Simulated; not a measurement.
# Ge4As: from a guess to a relaxed structure

Where does this trial cell of Ge4As go when cell and atoms are let free?

Computed with an electronic-structure code (DFT PBE, scalar-relativistic, plane waves, PAW, unless a step's input says otherwise).

## Step 1: The system as given

The structure is cubic, space group I-43m (No. 217). The conventional cell has a = 6.232 Å, b = 6.232 Å, c = 6.232 Å, α = 90.00°, β = 90.00°, γ = 90.00°. Ge (site symmetry 3m) is surrounded by 1 As at 1.85 Å. As (site symmetry -43m) has 4 Ge at 1.85 Å as nearest neighbours.

Coordinates:

```cif
data_structure
_symmetry_space_group_name_H-M 'P 1'
_symmetry_Int_Tables_number 1
_cell_length_a 5.3968
_cell_length_b 5.3968
_cell_length_c 5.3968
_cell_angle_alpha 109.471
_cell_angle_beta 109.471
_cell_angle_gamma 109.471
_cell_volume 121.00
loop_
_atom_site_label
_atom_site_type_symbol
_atom_site_fract_x
_atom_site_fract_y
_atom_site_fract_z
_atom_site_occupancy
Ge1 Ge 0.00000 0.65750 0.00000 1
Ge2 Ge 0.34250 0.34250 0.34250 1
Ge3 Ge 0.00000 0.00000 0.65750 1
Ge4 Ge 0.65750 0.00000 0.00000 1
As1 As 0.00000 0.00000 0.00000 1
```

Recipe of the guess: species swapped into a database cell of SiF4 (I-43m, No. 217), with As on the Si sites and Ge on the F sites. Lengths come from tabulated atomic sizes and are only a guess.

## Step 2: A first look at the guess

Contents of input.yaml:

```yaml
crystal:
  lattice:
    - [-3.11586013, 3.11586013, 3.11586013]
    - [3.11586013, -3.11586013, 3.11586013]
    - [3.11586013, 3.11586013, -3.11586013]
  atoms:
    - { symbol: Ge, position: [0.0, 0.65750057, 0.0] }
    - { symbol: Ge, position: [0.34249943, 0.34249943, 0.34249943] }
    - { symbol: Ge, position: [0.0, 0.0, 0.65750057] }
    - { symbol: Ge, position: [0.65750057, 0.0, 0.0] }
    - { symbol: As, position: [0.0, 0.0, 0.0] }
basis:
  ecutwfc: 420
kpoints:
  mp_grid: { grid: [4, 4, 4] }
hamiltonian:
  xc: pbe
scf:
  occupations: { method: gaussian, width: 0.1 }
  lower_state_search: "off"
output:
  forces: true
  stress: true
  eigenvalues: true
```

On the command line:

```
dft run input.yaml --threads 1 --pin off --max-ram 2560MiB --backend cpu --events-out ev --progress --plain --runs-dir out
```

Output, cut to the lines that bear on the results:

```text
[...]
SCF converged after 8 iterations
Free energy (F): -22017.980612 eV
[...]
E sigma→0 (E₀):  -22017.968830 eV
Entropy (-TS):   -0.023562 eV (-4.712 meV/atom)
Fermi energy:    7.826043 eV
[...]
--- Forces (eV/Å), atoms counted from 1 ---
  atom   1  Ge    -9.99719872     9.99719872    -9.99719872
  atom   2  Ge     9.99719872     9.99719872     9.99719872
  atom   3  Ge    -9.99719872    -9.99719872     9.99719872
  atom   4  Ge     9.99719872    -9.99719872    -9.99719872
  atom   5  As     0.00000000     0.00000000     0.00000000
[...]
--- Stress (GPa, compression-positive) ---
       52.656228      -0.000000      -0.000000
        0.000000      52.656228      -0.000000
       -0.000000      -0.000000      52.656228
  P = ⅓ Tr σ = 52.6562 GPa (526.562 kbar)
--- Band table (eV; the first three rows and the last of 8) ---
[...]
```

Wall time 4.2 s (1 thread of Intel Xeon Platinum 8259CL at 2.50GHz (Skylake/Cascade Lake), shared host); peak memory 0.42 GiB.

From the probe: pressure 52.7 GPa, largest force 17.32 eV/Å, gap on this mesh none (metal). A cheap, loose relaxation comes first.

(Part 1 of 3 ends here.)
